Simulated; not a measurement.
Crystal: LaMgO3.

```xyz
5
Lattice="3.9458 0.0000 0.0000 0.0000 3.9458 0.0000 0.0000 0.0000 3.9458" Properties=species:S:1:pos:R:3 pbc="T T T"
La    0.0000    0.0000    0.0000
Mg    1.9729    1.9729    1.9729
O     0.0000    1.9729    1.9729
O     1.9729    0.0000    1.9729
O     1.9729    1.9729    0.0000
```

The cell comes from a database or a generator and needn't be the stable form of this composition.

* Program: an electronic-structure code
* Task: relaxation of cell and atoms
* Functional: LDA
* Potentials or basis: built-in PAW
* Cutoff: 420 eV (not typed: the program's choice for these potentials)
* k mesh: 7 × 7 × 7
* Occupations: fermi-dirac, width 0.05 eV
* Spin: no spin polarisation

At the start: volume 12.29 Å³/atom.

Task: Where does the relaxation end?

Result: It ends after 7 steps and the volume is 11.38 Å³/atom (-7.4 %); space group Pm-3m (No. 221, to 0.05 Å).

Step by step:
| step | energy change (eV) | largest force (eV/Å) | volume (Å³) |
| --- | --- | --- | --- |
| 1 | 0.0000 | 0.0000 | 61.43 |
| 2 | -0.1655 | 0.0000 | 57.94 |
| 3 | -0.1779 | 0.0000 | 56.93 |
| 4 | -0.1775 | 0.0000 | 57.04 |
| 5 | -0.1620 | 0.0000 | 57.04 |
| 6 | -0.1631 | 0.0000 | 56.88 |
| 7 | -0.1619 | 0.0000 | 56.88 |

Final structure:
```yaml
crystal:
  lattice:
    - [3.84587, 0.00000, 0.00000]
    - [0.00000, 3.84587, 0.00000]
    - [0.00000, 0.00000, 3.84587]
  atoms:
    - { symbol: La, position: [0.00000, 0.00000, 0.00000] }
    - { symbol: Mg, position: [0.50000, 0.50000, 0.50000] }
    - { symbol: O, position: [0.00000, 0.50000, 0.50000] }
    - { symbol: O, position: [0.50000, 0.00000, 0.50000] }
    - { symbol: O, position: [0.50000, 0.50000, 0.00000] }
```

Caveat: the plane-wave basis is chosen anew once the cell has moved, so the energies of steps on either side of that aren't comparable; the pressure holds a Pulay correction of +0.9 GPa for the finite cutoff; an odd number of electrons without spin polarisation forces a metal; a magnetic or distorted state may lie lower; the PAW data sets come from PBE, with cores solved anew for the run's functional, which leaves a small shift of forces and pressure.

Time and hardware: the LDA cell relaxation behind this (5 atoms in its input) took 8.3 s (wall time) on 2 threads of Arm Neoverse V2, with a peak memory of 0.35 GiB. The command was `dft run input.yaml --threads 2 --pin off --max-ram 5632MiB --backend cpu --events-out ev --progress --plain --runs-dir out`. The host was shared, and the program was a development build.
